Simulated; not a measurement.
# HfB2: stress in a strained cell, part 2 of 2

Aim: deform HfB2 (equal xy, yz and zx engineering shear strains of -1 %) and compute stress, forces and field gradients with LAPW, PAW and all-electron datasets made for the crystal.

DFT PBEsol; a database cell (COD). «Crystal datasets» are all-electron PAW datasets made for this crystal. The steps go on from the part before.

### Step 5. Datasets made for this crystal

input.yaml

```yaml
crystal:
  lattice:
    - [3.1400001005, -0.0157000005, -0.0157000005]
    - [-1.5835966496, 2.7271698552, -0.005746599]
    - [-0.0174, -0.0174, 3.48]
  atoms:
    - { symbol: Hf, position: [0.0, 0.0, 0.0] }
    - { symbol: B, position: [0.3333333333, 0.6666666667, 0.5] }
    - { symbol: B, position: [0.6666666667, 0.3333333333, 0.5] }
kpoints:
  mp_grid: { grid: [15, 15, 12] }
scf:
  occupations: { method: fermi_dirac, width: 0.03 }
hamiltonian:
  xc: pbesol
  pseudopotentials: { kind: all_electron, datasets: crystal }
output:
  forces: true
  stress: true
  eigenvalues: true
  efg: { contact_densities: true }
```

Run with:

```
> dft run input.yaml --threads 1 --pin off --max-ram 4096MiB --backend cpu --events-out ev --progress --plain --runs-dir out
```

Standard output:

```text
hamiltonian.pseudopotentials.datasets: crystal makes datasets for this crystal and solves the spheres of its atoms anew in each pass: cutoff 400.0 eV, the density's 1600.0 eV; for an error of 0.50 meV an atom under PBE, 1.5 meV for the cell; an energy difference from a run of another recipe may be off by several times the error for the cell, under r2SCAN by more, where some 0.1 meV an atom stays at smaller errors; B in spheres of 0.900 Å, 3 of its electrons in bands; Hf in spheres of 1.376 Å, 26 of its electrons in bands
Hf: output.efg is read without spin–orbit coupling, which moves field gradients at and beside such atoms by some per cent and up to a factor of two; PAW files take it under magnetization.noncollinear and magnetization.spin_orbit
Engine: dft
Pseudopotentials: kind: all_electron
Pseudopotential: Hf, paw, valence charge 26, recommended cutoff 400 eV (normal), Koelling and Harmon's equation, gaussian nucleus
Pseudopotential: B, paw, valence charge 3, recommended cutoff 400 eV (normal), Koelling and Harmon's equation, gaussian nucleus
Functional definition: PBEsol
  exchange = pbesol_x
  correlation = pbesol_c
Crystal: 3 atoms, lattice volume = 29.712 Å³
Basis set: ecut = 400 eV, 555 PW (Γ), exchange–correlation on 48×48×48 points (8 copies of the dense FFT grid, shifted against one another)
Bands: 20, of which v1, the nominal top of the filled ones, is band 16 counted from 1 (15 counted from 0)
Symmetry: 2 space group operations
Space group: P-1 (ITA 2), of the structure as read, at distance tolerance 3.1e-5 Å
k-points: 1351 of 2700
Non-local potential: Hf, projectors of the file, l = 0: 2, l = 1: 2, l = 2: 1, l = 3: 2
Non-local potential: B, projectors of the file, l = 0: 1, l = 1: 1
PAW form: soft (Blöchl's): semilocal exchange-correlation on the pseudo side does not see the compensation charge
PAW one-centre angular grid: Hf, 590 points (default); XC on its mesh's 1825 points in the sphere
PAW one-centre angular grid: B, 110 points (default); XC on its mesh's 1941 points in the sphere
Initial density: superposition of atomic densities (neutral atoms: chi_scale 0, normalization atom)
Initial wavefunctions: pseudopotential atomic-orbital guess
Functional: x = pbesol(κ = 0.804, μ = 0.12345679012345678), c = pbesol(β = 0.046)
iter 1 solved again at ethr=1.21e-2 eV; its pass at ethr=1.00e-1 eV (dr2=3.89e0 eV) is discarded
SCF iter   1: F=—  HF=-411476.988764 eV  |F-HF|=—  |Δ(HF+E_count)|=         —  Δρ=8.12e-2  dr2=3.75e0  ethr=1.21e-2  ⟨swp⟩=2.0  Hψ=137039  notcnv=0
preconditioner: auto → none  [metal: Δε(μ)=0.012 eV  Ē_g=16.692 eV  σ=0.030 eV  W_gap=0.10  n_scr=8 (ndim 8)  ℏωp=37.3 eV  f_vac=0.000  D(μ)=0.21/eV (n_scr^D=0)  sad-step TF]
SCF iter   2: F=—  HF=-411476.448375 eV  |F-HF|=—  |Δ(HF+E_count)|=   5.40e-1  Δρ=4.78e-2  dr2=1.32e0  ethr=1.17e-2  ⟨swp⟩=3.1  Hψ=57477  notcnv=0  defer=40
SCF iter   3: F=—  HF=-411476.172510 eV  |F-HF|=—  |Δ(HF+E_count)|=   2.76e-1  Δρ=2.00e-2  dr2=2.43e-1  ethr=4.14e-3  ⟨swp⟩=4.3  Hψ=70630  notcnv=0  defer=103
iter 4 solved again at ethr=4.81e-5 eV; its pass at ethr=7.60e-4 eV (dr2=1.54e-2 eV) is discarded
SCF iter   4: F=—  HF=-411476.047972 eV  |F-HF|=—  |Δ(HF+E_count)|=   1.25e-1  Δρ=6.91e-3  dr2=1.50e-2  ethr=4.81e-5  ⟨swp⟩=2.2  Hψ=129657  notcnv=0  defer=148
SCF iter   5: F=—  HF=-411476.058617 eV  |F-HF|=—  |Δ(HF+E_count)|=   1.06e-2  Δρ=2.00e-3  dr2=1.68e-3  ethr=4.69e-5  ⟨swp⟩=3.4  Hψ=66222  notcnv=0  defer=79
SCF iter   6: F=—  HF=-411476.057649 eV  |F-HF|=—  |Δ(HF+E_count)|=   9.68e-4  Δρ=1.23e-3  dr2=9.54e-4  ethr=5.24e-6  ⟨swp⟩=3.3  Hψ=77464  notcnv=0  defer=12
SCF iter   7: F=—  HF=-411476.057405 eV  |F-HF|=—  |Δ(HF+E_count)|=   2.43e-4  Δρ=2.02e-4  dr2=2.87e-5  ethr=2.98e-6  ⟨swp⟩=3.1  Hψ=70419  notcnv=0  defer=27
SCF iter   8: F=—  HF=-411476.057310 eV  |F-HF|=—  |Δ(HF+E_count)|=   9.58e-5  Δρ=3.97e-5  dr2=4.97e-7  ethr=8.97e-8  ⟨swp⟩=3.1  Hψ=55987  notcnv=0  defer=12
SCF iter   9: F=—  HF=-411476.057310 eV  |F-HF|=—  |Δ(HF+E_count)|=   1.90e-7  Δρ=3.63e-6  dr2=6.29e-9  ethr=1.55e-9  ⟨swp⟩=3.0  Hψ=54344  notcnv=0  defer=11
SCF iter  10: F=—  HF=-411476.057324 eV  |F-HF|=—  |Δ(HF+E_count)|=   1.44e-5  Δρ=7.34e-6  dr2=1.54e-9  ethr=1.97e-11  ⟨swp⟩=3.4  Hψ=70435  notcnv=0  defer=5
SCF iter  11: F=—  HF=-411476.057324 eV  |F-HF|=—  |Δ(HF+E_count)|=   3.00e-8  Δρ=4.14e-6  dr2=3.76e-9  ethr=4.82e-12  ⟨swp⟩=3.2  Hψ=70672  notcnv=0  defer=4
SCF iter  12: F=-411476.057324 eV  HF=-411476.057324 eV  |F-HF|=1.75e-10  |Δ(HF+E_count)|=   2.72e-8  Δρ=5.65e-7  dr2=1.36e-10  ethr=4.82e-12  ⟨swp⟩=3.1  Hψ=70565  notcnv=0  defer=2
SCF 1 converged in 12 iterations: F = -411476.057323 eV  dr2 = 1.36e-10
  Residual-converged pass: ⟨swp⟩=1.3  Hψ=27628  notcnv=0  max |occ|·‖R‖ = 6.5e-6 eV (tolerance 6.5e-6 eV)  dr2=1.35e-10  dr2_onsite=2.04e-9  max |Δocc| = 1.4e-10
SCF converged after 12 iterations
Free energy (F): -411476.057323 eV
Harris-Foulkes:  -411476.057323 eV  (|F-HF|=1.75e-10)
Internal energy: -411476.056616 eV  (E = F + TS)
E sigma→0 (E₀):  -411476.056970 eV
Entropy (-TS):   -0.000707 eV (-0.236 meV/atom)
Past the cutoff: the bands carry plane waves up to 1.75 times it, of which those up to 1.5 times it add -0.000233 eV an atom, each by itself; the spheres take 0.000151 eV an atom off the energy for waves past 1.75 times it
By the cutoff:   a pressure is off by up to 0.007 GPa (1.2 times the spheres' own share and the shells' term, over an atom's volume, and 0.004 GPa: a bound that held against runs at twice the plane waves)
Past the cutoffs: a stress includes 0.0005 GPa for waves and charges beyond them, in addition to the slope of what the spheres take
In the spheres:  the bands' charges fall short by 2.2e-6 e at most (sound up to 1e-3)
Fermi energy:    20.799415 eV
--- Per-component energies (eV) ---
  The terms above E_closure are by the made datasets' own strengths, without shells solved beside the bands.
--- Forces (eV/Å), atoms counted from 1 ---
  atom   1  Hf     0.00000000     0.00000000     0.00000000
  atom   2  B     -0.00829099     0.00092785    -0.00169080
  atom   3  B      0.00829099    -0.00092785     0.00169080
  max |Σ_I F_I| component: 0.00e0 eV/Å
--- Stress (GPa, compression-positive) ---
       -3.773943       2.705150       2.660153
        2.705150      -3.790368       2.659326
        2.660153       2.659326      -5.082924
  P = ⅓ Tr σ = -4.2157 GPa (-42.157 kbar)
--- PAW observables at the nuclei: V_zz in 10²¹ V/m², potentials from the cell's mean, atoms counted from 1 ---
  atom   1  Hf V_zz =   +12.042518   η = 0.2621   by run symmetry: allowed
            electrostatic potential = -14181.674663 V   contact ρ = 7515499.049647 e/Å³
  atom   2  B  V_zz =    -0.107030   η = 0.9401   by run symmetry: allowed
            electrostatic potential = -335.246124 V   contact ρ = 481.268408 e/Å³
  atom   3  B  V_zz =    -0.107030   η = 0.9401   by run symmetry: allowed
            electrostatic potential = -335.246124 V   contact ρ = 481.268408 e/Å³
--- Band table (eV; the first three rows and the last of 1351) ---
  k-point 0: bands = ["-40.9561", "-9.8319", "-9.3512", "-9.3332", "7.0607", "9.0609", "9.0774", "9.0904", "9.0922", "9.0964", "9.0977", "9.1882", "17.7237", "17.8246", "17.9292", "18.0726", "24.7015", "24.7455"]
  k-point 1: bands = ["-40.9556", "-9.8511", "-9.3498", "-9.3318", "7.1715", "9.0597", "9.0773", "9.0908", "9.0923", "9.0960", "9.0974", "9.1882", "16.8289", "17.8924", "17.9981", "18.9339", "23.8918", "23.9622"]
  k-point 2: bands = ["-40.9543", "-9.9031", "-9.3460", "-9.3280", "7.4924", "9.0571", "9.0771", "9.0885", "9.0905", "9.0978", "9.1000", "9.1883", "15.7441", "18.1069", "18.2094", "19.9214", "22.9007", "22.9778"]
  k-point 1350: bands = ["-40.9069", "-10.0653", "-9.7158", "-9.5451", "9.0068", "9.0654", "9.0713", "9.1146", "9.1160", "9.1258", "9.1492", "10.5531", "12.5221", "16.6021", "16.8927", "18.4619", "22.1013", "24.4303"]
```

Run time: 4.3 min. Hardware: 1 thread of Intel Xeon Platinum 8124M at 3.00GHz (Skylake/Cascade Lake), shared host; peak memory 2.5 GiB.

Read from it: pressure -4.22 GPa; no gap; largest force 0.009 eV/Å; Vzz Hf1 12.04 (η = 0.26), B2 -0.11 (η = 0.94) (10²¹ V/m²).

### Step 6. Stress and forces compared

Stress (GPa, compression positive):

```csv
method,xx,yy,zz,yz,xz,xy
LAPW,-3.77,-3.79,-5.08,2.66,2.66,2.71
PAW,-3.80,-3.82,-5.20,2.66,2.66,2.71
crystal datasets,-3.77,-3.79,-5.08,2.66,2.66,2.71
```

Forces (eV/Å):

```csv
atom,LAPW x,LAPW y,LAPW z,PAW x,PAW y,PAW z,crystal datasets x,crystal datasets y,crystal datasets z
Hf1,0.000,0.000,0.000,0.000,0.000,0.000,0.000,0.000,0.000
B2,-0.008,0.001,-0.002,-0.008,0.001,-0.002,-0.008,0.001,-0.002
B3,0.008,-0.001,0.002,0.008,-0.001,0.002,0.008,-0.001,0.002
```

```
          method  pressure (GPa)  largest force (eV/Å)  Vzz Hf1 (10²¹ V/m²)  Vzz B2 (10²¹ V/m²)  SCF cycles, by the record's count
            LAPW           -4.21                 0.009                    –                   –                                  9
             PAW           -4.27                 0.008                11.54               -0.10                                  6
crystal datasets           -4.22                 0.009                12.04               -0.11                                 12
```

### Step 7. Results

The summary covers parts 1 to 2.

```
                                 quantity                                              value
                                 pressure  LAPW -4.21, PAW -4.27, crystal datasets -4.22 GPa
largest shear or deviatoric stress (LAPW)                                           2.71 GPa
```

What this shows: The largest part of the stress beyond the pressure is 2.71 GPa in size; the atoms are carried along and not relaxed. No run of the undeformed cell stands beside it, so pressure and stress hold what the given cell had before the change, as far as its symmetry allows. PAW: stress within 0.12 GPa of LAPW. Crystal datasets: stress within 0.01 GPa of LAPW. Spin-orbit coupling is left out, though the cell holds Hf; in elements this heavy it can shift bands and gaps by tenths of an eV.
